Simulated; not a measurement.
# Nb2O5: one candidate structure, part 3 of 3

Aim: relax Nb2O5 from this start, structure listed in a database for this formula (C2/m, No. 12), and see where it ends.

DFT PBE, scalar-relativistic, plane waves, PAW. The steps go on from the part before.

## (5) Changed: structure, xc_grid 4, hubbard.sites [{species: Nb, l: d, u_eff: 2.0}], hubbard.double_counting fll, spin_polarized true

Input file input.yaml:

```yaml
crystal:
  lattice:
    - [6.4885366626, -1.9221425054, 0.0011816385]
    - [6.4885366626, 1.9221425054, 0.0011816385]
    - [-0.0458785676, 0.0, 4.0254995812]
  atoms:
    - { symbol: Nb, position: [0.8538644021, 0.8538644021, 0.9328170137] }
    - { symbol: Nb, position: [0.1461355979, 0.1461355979, 0.0671829863] }
    - { symbol: O, position: [0.85232127, 0.85232127, 0.4909624928] }
    - { symbol: O, position: [0.14767873, 0.14767873, 0.5090375072] }
    - { symbol: O, position: [0.0, 0.0, 0.0] }
    - { symbol: O, position: [0.6846569366, 0.6846569366, 0.0037233125] }
    - { symbol: O, position: [0.3153430634, 0.3153430634, 0.9962766875] }
basis:
  ecutwfc: 420
  xc_grid: 4
kpoints:
  mp_grid: { grid: [8, 8, 8] }
hamiltonian:
  xc: pbe
  hubbard: { sites: [{ species: Nb, l: d, u_eff: 2.0 }], double_counting: fll }
scf:
  occupations: { method: gaussian, width: 0.02 }
output:
  forces: true
  eigenvalues: true
  stress: true
magnetization:
  spin_polarized: true
```

Run with:

```sh
> dft run input.yaml --threads 1 --pin off --max-ram 2560MiB --backend cpu --events-out ev --progress --plain --runs-dir out
```

Log, cut to the lines that bear on the results:

```text
Warning: RAYON_NUM_THREADS=1 ignored (pool sized by the plan → 1); use --threads N
Nb: projections on atomic orbitals take those of the free atom [Ar 3d10] 4s2 4p6 4d4 5s1, of charge +0.00 (hamiltonian.pseudopotentials.projection_atoms); the dataset's partial waves leave at most 4.9e-6 of an orbital's norm unspanned inside its sphere
[...]
  atom   4  O      0.01003723    -0.00000000     0.09621335
  atom   5  O      0.00000000     0.00000000     0.00000000
  atom   6  O      0.05142989     0.00000000    -0.00924270
  atom   7  O     -0.05142989    -0.00000000     0.00924270
[...]
--- Stress (GPa, compression-positive) ---
        0.363173       0.000000       0.016885
        0.000000       1.059132       0.000000
        0.016885       0.000000       0.320393
  P = ⅓ Tr σ = 0.5809 GPa (5.809 kbar)
--- Band table (eV; the first three rows and the last of 300) ---
[...]
Occupation matrices written to <dir>
```

Run time: 59 s. Hardware: 1 thread of Intel Xeon Platinum 8375C at 2.90GHz (Ice Lake), shared host; peak memory 1.4 GiB.

| run | ending | energy change | pressure (GPa) | gap (eV) | force (eV/Å) | cycles | time |
| --- | --- | --- | --- | --- | --- | --- | --- |
| step 4 | converged | 0 | 0.0 | 2.34 | 0.00 | - | 2.7 min |
| variant | converged | +601.3 meV/atom (U changed: no physical gain or loss) | 0.6 | 2.52 | 0.10 | 14 | 59 s |

Changing the numerical grids, Hubbard U and spin polarisation moves the energy by +601.3 meV/atom, and the pressure goes from 0.0 to 0.6 GPa, the gap on the mesh goes from 2.34 to 2.52 eV and the largest force goes from 0.00 to 0.10 eV/Å. The U term adds an energy of its own, so the shift says nothing about which run is better.

## (6) Results

What follows sums up all 3 parts. Changes of volume or cell count from the first structure of part 1.

Formation energies count from the elements, computed with the same settings in runs not shown here.

| quantity | value |
| --- | --- |
| cell (conventional) | a = 12.977 Å, b = 3.844 Å, c = 4.026 Å, α = 90.00°, β = 90.64°, γ = 90.00° |
| space group | C2/m (No. 12) |
| volume | 14.34 Å³/atom |
| gap on the mesh | 2.34 eV |
| formation energy from the elements | -2.661 eV/atom |

In words: The space group stayed C2/m, and from the first guess the volume went from 14.41 to 14.34 Å³/atom. With -2.66 eV/atom it lies under the elements, which doesn't yet make it stable against other compounds of them.
